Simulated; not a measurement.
Run this with the program's Python interface and show what comes out.

Script `convert_csincu6o8.py`:
```python
"""Chain to YAML and back, for CsInCu6O8."""

from pathlib import Path
import logging
import sys

import dft as az

logging.basicConfig(stream=sys.stdout, format="%(name)s: %(message)s")
log = logging.getLogger("run")
log.setLevel(logging.INFO)

params = {
    "xc": "pbesol",
    "k_spacing": 0.32,
    "occupations": "Marzari-Vanderbilt",
    "width_ev": 0.05,
}


def main() -> None:
    cell = (
        az.Lattice.of([0.0, 4.69547, 4.69547], [4.69547, 0.0, 4.69547], [4.69547, 4.69547, 0.0])
        .atom("Cs", [0.5, 0.5, 0.5])
        .atom("In", [0.0, 0.0, 0.0])
        .atom("Cu", [0.0, 0.0, 0.5])
        .atom("Cu", [0.5, 0.0, 0.0])
        .atom("Cu", [0.0, 0.5, 0.0])
        .atom("Cu", [0.5, 0.5, 0.0])
        .atom("Cu", [0.0, 0.5, 0.5])
        .atom("Cu", [0.5, 0.0, 0.5])
        .atom("O", [0.1425, 0.1425, 0.57249])
        .atom("O", [0.1425, 0.57249, 0.1425])
        .atom("O", [0.57249, 0.1425, 0.1425])
        .atom("O", [0.8575, 0.42751, 0.8575])
        .atom("O", [0.1425, 0.1425, 0.1425])
        .atom("O", [0.8575, 0.8575, 0.8575])
        .atom("O", [0.8575, 0.8575, 0.42751])
        .atom("O", [0.42751, 0.8575, 0.8575])
    )

    calc = (
        cell.calculation()
        .functional(params["xc"])
        .basis(35 * az.Ry)
        .kpoints(spacing=params["k_spacing"])
        .occupations(params["occupations"], width=params["width_ev"])
        .phonons("fd", supercell=2, temperatures=(0, 800, 100))
    )
    Path("written.yaml").write_text(calc.to_yaml())
    back = az.Calculation.from_yaml("written.yaml")
    print(back.to_python())
    print("same input:", back.to_yaml() == calc.to_yaml())


if __name__ == "__main__":
    main()
```

```console
$ python convert_csincu6o8.py
(
    az.Lattice.of(((0.0, 4.69547, 4.69547), (4.69547, 0.0, 4.69547), (4.69547, 4.69547, 0.0)))
    .atom("Cs", (0.5, 0.5, 0.5))
    .atom("In", (0.0, 0.0, 0.0))
    .atom("Cu", (0.0, 0.0, 0.5))
    .atom("Cu", (0.5, 0.0, 0.0))
    .atom("Cu", (0.0, 0.5, 0.0))
    .atom("Cu", (0.5, 0.5, 0.0))
    .atom("Cu", (0.0, 0.5, 0.5))
    .atom("Cu", (0.5, 0.0, 0.5))
    .atom("O", (0.1425, 0.1425, 0.57249))
    .atom("O", (0.1425, 0.57249, 0.1425))
    .atom("O", (0.57249, 0.1425, 0.1425))
    .atom("O", (0.8575, 0.42751, 0.8575))
    .atom("O", (0.1425, 0.1425, 0.1425))
    .atom("O", (0.8575, 0.8575, 0.8575))
    .atom("O", (0.8575, 0.8575, 0.42751))
    .atom("O", (0.42751, 0.8575, 0.8575))
    .calculation()
    .basis(cutoff=476.19925930478996)
    .kpoints(spacing=0.32)
    .functional("pbesol")
    .occupations(method="cold", width=0.05)
    .phonons(method="fd", supercell=(2, 2, 2), temperatures=(0.0, 800.0, 100.0))
)

same input: True
```

It writes `written.yaml`:
```yaml
crystal:
  lattice:
    - [0.0, 4.69547, 4.69547]
    - [4.69547, 0.0, 4.69547]
    - [4.69547, 4.69547, 0.0]
  atoms:
    - { symbol: Cs, position: [0.5, 0.5, 0.5] }
    - { symbol: In, position: [0.0, 0.0, 0.0] }
    - { symbol: Cu, position: [0.0, 0.0, 0.5] }
    - { symbol: Cu, position: [0.5, 0.0, 0.0] }
    - { symbol: Cu, position: [0.0, 0.5, 0.0] }
    - { symbol: Cu, position: [0.5, 0.5, 0.0] }
    - { symbol: Cu, position: [0.0, 0.5, 0.5] }
    - { symbol: Cu, position: [0.5, 0.0, 0.5] }
    - { symbol: O, position: [0.1425, 0.1425, 0.57249] }
    - { symbol: O, position: [0.1425, 0.57249, 0.1425] }
    - { symbol: O, position: [0.57249, 0.1425, 0.1425] }
    - { symbol: O, position: [0.8575, 0.42751, 0.8575] }
    - { symbol: O, position: [0.1425, 0.1425, 0.1425] }
    - { symbol: O, position: [0.8575, 0.8575, 0.8575] }
    - { symbol: O, position: [0.8575, 0.8575, 0.42751] }
    - { symbol: O, position: [0.42751, 0.8575, 0.8575] }
basis:
  ecutwfc: 476.19925930478996
kpoints:
  mp_grid:
    kspacing: 0.32
hamiltonian:
  xc: pbesol
scf:
  occupations:
    method: cold
    width: 0.05
phonons:
  method: fd
  supercell: [2, 2, 2]
  temperatures:
    t_min: 0.0
    t_max: 800.0
    t_step: 100.0
```

The input is only written out: it wasn't run, and its settings aren't tested. The structure comes from a database and needn't be a stable phase.

Timing: the run behind this (16 atoms in its input) took 0.5 s (wall time) on one thread of Arm Neoverse V1. The host was shared, so the time is rough. The program was a development build.
